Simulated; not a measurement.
# NiP3: one candidate structure, part 3 of 3

Where does NiP3 go from the start given, structure listed in a database for this formula (Im-3, No. 204)?

DFT PBE, scalar-relativistic, plane waves, PAW. Earlier steps stand in the parts before.

**4. A further run, with the input changed**

Contents of input.yaml:

```yaml
crystal:
  lattice:
    - [-3.9182225527, 3.9182225527, 3.9182225527]
    - [3.9182225527, -3.9182225527, 3.9182225527]
    - [3.9182225527, 3.9182225527, -3.9182225527]
  atoms:
    - { symbol: Ni, position: [0.5, 0.0, 0.0], spin: 3.0 }
    - { symbol: Ni, position: [0.5, 0.5, 0.5], spin: 3.0 }
    - { symbol: Ni, position: [0.0, 0.5, 0.0], spin: 3.0 }
    - { symbol: Ni, position: [0.0, 0.0, 0.5], spin: 1.0 }
    - { symbol: P, position: [0.1432742223, 0.7872926773, 0.644018455], spin: 3.0 }
    - { symbol: P, position: [0.1432742223, 0.4992557673, 0.355981545], spin: 3.0 }
    - { symbol: P, position: [0.8567257777, 0.5007442327, 0.644018455], spin: 1.0 }
    - { symbol: P, position: [0.355981545, 0.1432742223, 0.4992557673], spin: 3.0 }
    - { symbol: P, position: [0.8567257777, 0.2127073227, 0.355981545], spin: 3.0 }
    - { symbol: P, position: [0.644018455, 0.1432742223, 0.7872926773], spin: 2.0 }
    - { symbol: P, position: [0.5007442327, 0.644018455, 0.8567257777], spin: 2.0 }
    - { symbol: P, position: [0.644018455, 0.8567257777, 0.5007442327], spin: 2.0 }
    - { symbol: P, position: [0.4992557673, 0.355981545, 0.1432742223], spin: 2.0 }
    - { symbol: P, position: [0.355981545, 0.8567257777, 0.2127073227], spin: 1.0 }
    - { symbol: P, position: [0.2127073227, 0.355981545, 0.8567257777], spin: 1.0 }
    - { symbol: P, position: [0.7872926773, 0.644018455, 0.1432742223], spin: 1.0 }
basis:
  ecutwfc: 420
kpoints:
  mp_grid: { grid: [8, 8, 8] }
hamiltonian:
  xc: pbe
scf:
  occupations: { method: gaussian, width: 0.1 }
  algorithm: density_mixing
  n_extra_bands: 8
output:
  forces: true
  eigenvalues: true
  stress: true
magnetization:
  spin_polarized: true
```

Run with:

```sh
> dft run input.yaml --threads 1 --pin off --max-ram 2560MiB --backend cpu --events-out ev --progress --plain --runs-dir out
```

The program printed:

```text
Error: inconsistent input (scf.n_extra_bands): n_bands = 74 cannot host the net starting moment |Σ_I m_I| = 34.0000 μB: with N_el = 132 the majority spin channel must hold (N_el + |M|)/2 = 83.0000 electrons at no more than one per band — at least 83 bands (74 bands cap the reachable moment at 2·n_bands − N_el = 16.0000 μB); raise scf.n_extra_bands until at least 83 bands are solved (omitted, it auto-derives to 100) or lower the seeds (crystal.atoms[].spin / magnetization.per_species / magnetization.initial_magnetization)
```

Wall time 0.06 s (1 thread of Arm Neoverse V2, shared host); peak memory 0.072 GiB.

**5. What went wrong**

The run ended at the input check. It says: «inconsistent input (scf.n_extra_bands): n_bands = 74 cannot host the net starting moment |Σ_I m_I| = 34.0000 μB: with N_el = 132 the majority spin channel must hold (N_el + |M|)/2 = 83.0000 electrons at no more than one per band — ...»

The suspect setting: scf.n_extra_bands is 8. 

Fix: delete scf.n_extra_bands (the default then holds).

**6. Results**

This closing draws on all 3 parts. Changes of volume or cell count from the first structure of part 1.

Formation energies count from the elements, computed with the same settings in runs not shown here.

```
                          quantity                                                                      value
               cell (conventional)  a = 7.836 Å, b = 7.836 Å, c = 7.836 Å, α = 90.00°, β = 90.00°, γ = 90.00°
                       space group                                                             Im-3 (No. 204)
                            volume                                                              15.04 Å³/atom
                   gap on the mesh                                                               none (metal)
formation energy from the elements                                                             -0.337 eV/atom
```

The space group stayed Im-3, and from the first guess the volume went from 14.76 to 15.04 Å³/atom. With -0.34 eV/atom it lies under the elements, which doesn't yet make it stable against other compounds of them. A spin-polarised run here lost its starting moments, which speaks against magnetism, though one start doesn't rule it out.
